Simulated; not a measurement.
# Ni: a frozen normal mode, part 2 of 2

Aim: for Ni, freeze in mode 6 at growing amplitude.

DFT PBEsol, scalar-relativistic, plane waves, PAW. Earlier steps stand in the parts before.

### 8 At x = 0.263 Å

Contents of input.yaml:

```yaml
crystal:
  lattice:
    - [0.0, -1.7315750128, -1.7315750128]
    - [0.0, 1.7315750128, -1.7315750128]
    - [3.4631500256, 0.0, 0.0]
  atoms:
    - { symbol: Ni, position: [0.5, 0.5, 0.5757980446], spin: 0.73 }
    - { symbol: Ni, position: [0.0, 0.0, -0.0757980446], spin: 0.73 }
basis:
  ecutwfc: 420
kpoints:
  mp_grid: { grid: [24, 24, 18] }
hamiltonian:
  xc: pbesol
scf:
  occupations: { method: gaussian, width: 0.15 }
output:
  forces: true
  stress: true
  eigenvalues: true
  populations: true
magnetization:
  spin_polarized: true
```

Command:

```console
$ dft run input.yaml --threads 2 --pin off --max-ram 5120MiB --backend cpu --events-out ev --progress --plain --runs-dir out
```

Log, shortened:

```text
[...]
the search or the solves at the SCF's close seem to have found levels that the self-consistency loop had missed (the run counts 1). By its estimate they hold under 1e-12 electrons; where the run keeps them, the occupations were computed again with them
SCF converged after 12 iterations
Magnetization: 1.2664 μB (18.6332 up, 17.3668 down)
Absolute magnetization: 1.4021 μB (∫|ρ↑−ρ↓|, with the PAW one-centre terms)
Spin contamination: 0.0106 ħ² per cell (⟨S²⟩ above its minimum at these occupations)
Per-site moments (μB) at R_I (Å): [(0.6598180512724791, 0.8705778331132985), (0.6598180512724791, 0.8705778331132985)]
Free energy (F): -11608.466939 eV
[...]
E sigma→0 (E₀):  -11608.448155 eV
Entropy (-TS):   -0.037566 eV (-18.783 meV/atom)
Fermi energy:    19.283842 eV
[...]
--- Forces (eV/Å), atoms counted from 1 ---
  atom   1  Ni    -6.03464250    -0.00000000    -0.00000000
  atom   2  Ni     6.03464250     0.00000000    -0.00000000
[...]
--- Stress (GPa, compression-positive) ---
       29.668292      -0.000000       0.000000
       -0.000000      47.763708       0.000000
        0.000000       0.000000      47.763708
  P = ⅓ Tr σ = 41.7319 GPa (417.319 kbar)
--- Band table (eV; the first three rows and the last of 1820) ---
  k-point 0 ↑: bands = ["-84.5191", "-84.3486", "-45.1354", "-45.1354", "-45.0291", "-44.8063", "-44.8063", "-44.6881", "9.6148", "13.6767", "13.7899", "16.2806", "16.2806", "16.6899", "17.0195", "17.2215", "18.4916", "18.4916", "18.6533", "23.5023", "27.1702", "34.3446", "34.3446"]
[...]
--- Löwdin populations: 2 sites ---
  site symbol       q [e]    m [muB]
     0     Ni     17.7861     0.6574
     1     Ni     17.7861     0.6574
  spilling = 0.011886 (of n_electrons = 36.000000)
```

Wall time 15 s (2 threads of AMD EPYC 9R45 (Zen 5), shared host); peak memory 0.95 GiB.

### 9 x = 0.188 Å

Changes to input.yaml since step 8:

```diff
@@ -6,4 +6,4 @@
   atoms:
-    - { symbol: Ni, position: [0.5, 0.5, 0.5757980446], spin: 0.73 }
-    - { symbol: Ni, position: [0.0, 0.0, -0.0757980446], spin: 0.73 }
+    - { symbol: Ni, position: [0.5, 0.5, 0.5541414604], spin: 0.73 }
+    - { symbol: Ni, position: [0.0, 0.0, -0.0541414604], spin: 0.73 }
 basis:
```

Command:

```console
$ dft run input.yaml --threads 2 --pin off --max-ram 5120MiB --backend cpu --events-out ev --progress --plain --runs-dir out
```

Log, shortened:

```text
[...]
the search or the solves at the SCF's close seem to have found levels that the self-consistency loop had missed (the run counts 1). By its estimate they hold under 1e-12 electrons; where the run keeps them, the occupations were computed again with them
SCF converged after 11 iterations
Magnetization: 1.2528 μB (18.6264 up, 17.3736 down)
Absolute magnetization: 1.4002 μB (∫|ρ↑−ρ↓|, with the PAW one-centre terms)
Spin contamination: 0.0104 ħ² per cell (⟨S²⟩ above its minimum at these occupations)
Per-site moments (μB) at R_I (Å): [(0.6594955772131756, 0.9073732215008353), (0.6594955772131756, 0.9073732215008353)]
Free energy (F): -11609.226163 eV
[...]
E sigma→0 (E₀):  -11609.203775 eV
Entropy (-TS):   -0.044775 eV (-22.387 meV/atom)
Fermi energy:    19.193567 eV
[...]
--- Forces (eV/Å), atoms counted from 1 ---
  atom   1  Ni    -4.11813771    -0.00000000     0.00000000
  atom   2  Ni     4.11813771     0.00000000     0.00000000
[...]
--- Stress (GPa, compression-positive) ---
       17.341526      -0.000000       0.000000
       -0.000000      23.224196       0.000000
        0.000000       0.000000      23.224196
  P = ⅓ Tr σ = 21.2633 GPa (212.633 kbar)
--- Band table (eV; the first three rows and the last of 1820) ---
  k-point 0 ↑: bands = ["-84.4328", "-84.3211", "-45.0114", "-44.9742", "-44.9742", "-44.7677", "-44.7677", "-44.7047", "9.5999", "13.8963", "14.1262", "16.3607", "16.3607", "16.7656", "17.2474", "17.4773", "18.5958", "18.5958", "18.5962", "22.5432", "27.8216", "34.2812", "34.2812"]
[...]
--- Löwdin populations: 2 sites ---
  site symbol       q [e]    m [muB]
     0     Ni     17.7808     0.6521
     1     Ni     17.7808     0.6521
  spilling = 0.012178 (of n_electrons = 36.000000)
```

It took 13 s on 2 threads of AMD EPYC 9R45 (Zen 5), shared host; peak memory 0.95 GiB.

### 10 x = 0.113 Å

Changes to input.yaml since step 9:

```diff
@@ -6,4 +6,4 @@
   atoms:
-    - { symbol: Ni, position: [0.5, 0.5, 0.5541414604], spin: 0.73 }
-    - { symbol: Ni, position: [0.0, 0.0, -0.0541414604], spin: 0.73 }
+    - { symbol: Ni, position: [0.5, 0.5, 0.5324848762], spin: 0.73 }
+    - { symbol: Ni, position: [0.0, 0.0, -0.0324848762], spin: 0.73 }
 basis:
```

Command:

```console
$ dft run input.yaml --threads 2 --pin off --max-ram 5120MiB --backend cpu --events-out ev --progress --plain --runs-dir out
```

Log, shortened:

```text
Warning: RAYON_NUM_THREADS=2 ignored (pool sized by the plan → 2); use --threads N
[...]
[... 3 set-up lines as earlier in the session ...]
[...]
Crystal: 2 atoms, lattice volume = 20.767 Å³
Basis set: ecut = 420 eV, 387 PW (Γ), exchange–correlation on 36×36×48 points (8 copies of the dense FFT grid, shifted against one another)
Bands: 23, of which v1, the nominal top of the filled ones, is band 18 counted from 1 (17 counted from 0)
[... 2 set-up lines as earlier in the session ...]
Magnetic group: BNS 129.411 (UNI 1071), of the structure as read, at distance tolerance 2.7e-5 Å
k-points: 910 of 10368
[...]
Starting moments: Σ|m| = 1.46 μB on 2 of 2 sites
[...]
Absolute magnetization: 1.4016 μB (∫|ρ↑−ρ↓|, with the PAW one-centre terms)
Spin contamination: 0.0107 ħ² per cell (⟨S²⟩ above its minimum at these occupations)
Per-site moments (μB) at R_I (Å): [(0.6594440284073523, 0.9467859282653182), (0.6594440284073525, 0.9467859282653182)]
Free energy (F): -11609.708009 eV
[...]
E sigma→0 (E₀):  -11609.687621 eV
Entropy (-TS):   -0.040777 eV (-20.388 meV/atom)
Fermi energy:    19.126106 eV
[...]
--- Forces (eV/Å), atoms counted from 1 ---
  atom   1  Ni    -2.33706913    -0.00000000     0.00000000
  atom   2  Ni     2.33706913     0.00000000     0.00000000
[...]
--- Stress (GPa, compression-positive) ---
        6.852109      -0.000000       0.000000
       -0.000000       8.025827       0.000000
        0.000000       0.000000       8.025827
  P = ⅓ Tr σ = 7.6346 GPa (76.346 kbar)
--- Band table (eV; the first three rows and the last of 1820) ---
[... band rows left out ...]
[...]
--- Löwdin populations: 2 sites ---
  site symbol       q [e]    m [muB]
     0     Ni     17.7775     0.6500
     1     Ni     17.7775     0.6500
  spilling = 0.012359 (of n_electrons = 36.000000)
```

Run time: 13 s. Hardware: 2 threads of AMD EPYC 9R45 (Zen 5), shared host; peak memory 0.95 GiB.

### 11 At x = 0.037 Å

Changes to input.yaml since step 10:

```diff
@@ -6,4 +6,4 @@
   atoms:
-    - { symbol: Ni, position: [0.5, 0.5, 0.5324848762], spin: 0.73 }
-    - { symbol: Ni, position: [0.0, 0.0, -0.0324848762], spin: 0.73 }
+    - { symbol: Ni, position: [0.5, 0.5, 0.5108282921], spin: 0.73 }
+    - { symbol: Ni, position: [0.0, 0.0, -0.0108282921], spin: 0.73 }
 basis:
```

Command:

```console
$ dft run input.yaml --threads 2 --pin off --max-ram 5120MiB --backend cpu --events-out ev --progress --plain --runs-dir out
```

Log, shortened:

```text
[...]
the search or the solves at the SCF's close seem to have found levels that the self-consistency loop had missed (the run counts 9). By its estimate they hold under 1e-12 electrons; where the run keeps them, the occupations were computed again with them
SCF converged after 10 iterations
Magnetization: 1.2454 μB (18.6227 up, 17.3773 down)
Absolute magnetization: 1.4031 μB (∫|ρ↑−ρ↓|, with the PAW one-centre terms)
Spin contamination: 0.0110 ħ² per cell (⟨S²⟩ above its minimum at these occupations)
Per-site moments (μB) at R_I (Å): [(0.6581658536154783, 0.988502936622356), (0.6581658536154787, 0.988502936622356)]
Free energy (F): -11609.937344 eV
[...]
E sigma→0 (E₀):  -11609.918242 eV
Entropy (-TS):   -0.038203 eV (-19.102 meV/atom)
Fermi energy:    19.090710 eV
[...]
--- Forces (eV/Å), atoms counted from 1 ---
  atom   1  Ni    -0.74904305    -0.00000000     0.00000000
  atom   2  Ni     0.74904305     0.00000000     0.00000000
[...]
--- Stress (GPa, compression-positive) ---
        0.826955      -0.000000       0.000000
       -0.000000       0.937225      -0.000000
        0.000000      -0.000000       0.937225
  P = ⅓ Tr σ = 0.9005 GPa (9.005 kbar)
--- Band table (eV; the first three rows and the last of 1820) ---
  k-point 0 ↑: bands = ["-84.3534", "-84.2952", "-44.9774", "-44.8312", "-44.8312", "-44.7294", "-44.7294", "-44.7264", "9.5842", "14.0659", "14.5714", "16.5079", "16.5079", "16.5242", "17.7569", "17.7627", "18.5518", "18.6568", "18.6568", "21.4601", "28.5946", "34.2066", "34.2066"]
[...]
--- Löwdin populations: 2 sites ---
  site symbol       q [e]    m [muB]
     0     Ni     17.7759     0.6496
     1     Ni     17.7759     0.6496
  spilling = 0.012448 (of n_electrons = 36.000000)
```

Wall time 13 s (2 threads of AMD EPYC 9R45 (Zen 5), shared host); peak memory 0.95 GiB.

### 12 Results of the scan

All points in order; energies are free energies above the reference cell:

| x (Å) | ΔE (meV/cell) | force along the mode (eV/Å) | pressure (GPa) | moment (μB/cell) |
| --- | --- | --- | --- | --- |
| -0.300 | 1991.9 | 14.305 | 54.3 | 1.25 |
| -0.150 | 464.8 | 6.409 | 13.6 | 1.25 |
| 0.000 | 0.0 | 0.000 | 0.1 | 1.25 |
| 0.037 | 28.0 | -1.498 | 0.9 | 1.25 |
| 0.075 | 113.0 | -3.043 | 3.4 | 1.25 |
| 0.113 | 257.3 | -4.674 | 7.6 | 1.25 |
| 0.188 | 739.2 | -8.236 | 21.3 | 1.25 |
| 0.225 | 1083.1 | -10.110 | 30.7 | 1.26 |
| 0.263 | 1498.4 | -12.069 | 41.7 | 1.27 |

Not run, since symmetry makes them alike: 0.300 repeats -0.300, -0.225 repeats 0.225, 0.150 repeats -0.150, -0.075 repeats 0.075. Energy, pressure and gap are the same there.

### 13 Outcome

What follows sums up all 2 parts.

| quantity | value |
| --- | --- |
| harmonic wavenumber of the mode | 303 cm⁻¹ |
| the same from the force at an amplitude of 0.037 Å | 304 cm⁻¹ |

**Reading.** The force at the smallest amplitude gives 304 cm⁻¹ against 303 cm⁻¹ from the phonon run, so the curve is close to a parabola there. No sampled point lies below the undisturbed cell.
